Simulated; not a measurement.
A run of the program is set up as follows.

input.yaml

```yaml
crystal:
  lattice:
    - [3.35, 0.0, 0.0]
    - [0.0, 3.35, 0.0]
    - [0.0, 0.0, 3.35]
  atoms:
    - { symbol: Zn, position: [0.5, 0.5, 0.5] }
    - { symbol: Sc, position: [0.0, 0.0, 0.0] }
hamiltonian:
  xc: pbesol
  pseudopotentials: { kind: paw }
kpoints:
  mp_grid: { grid: [8, 8, 8] }
scf:
  occupations: { method: gaussian, width: 0.05 }
output:
  forces: true
  stress: true
  eigenvalues: true
```

Potentials or basis: built-in PAW.

Launch:

```console
$ dft run input.yaml --threads 2 --pin off --max-ram 5632MiB --backend cpu --events-out ev --progress --plain --runs-dir out
```

(1) Estimate the pressure.

(2) Estimate the band gap on the k mesh.

Results:

(1) -3.4 GPa.

(2) none (metal or under the smearing width).

Caveat: the PAW data sets come from PBE, with cores solved anew for the run's functional, which leaves a small shift of forces and pressure.
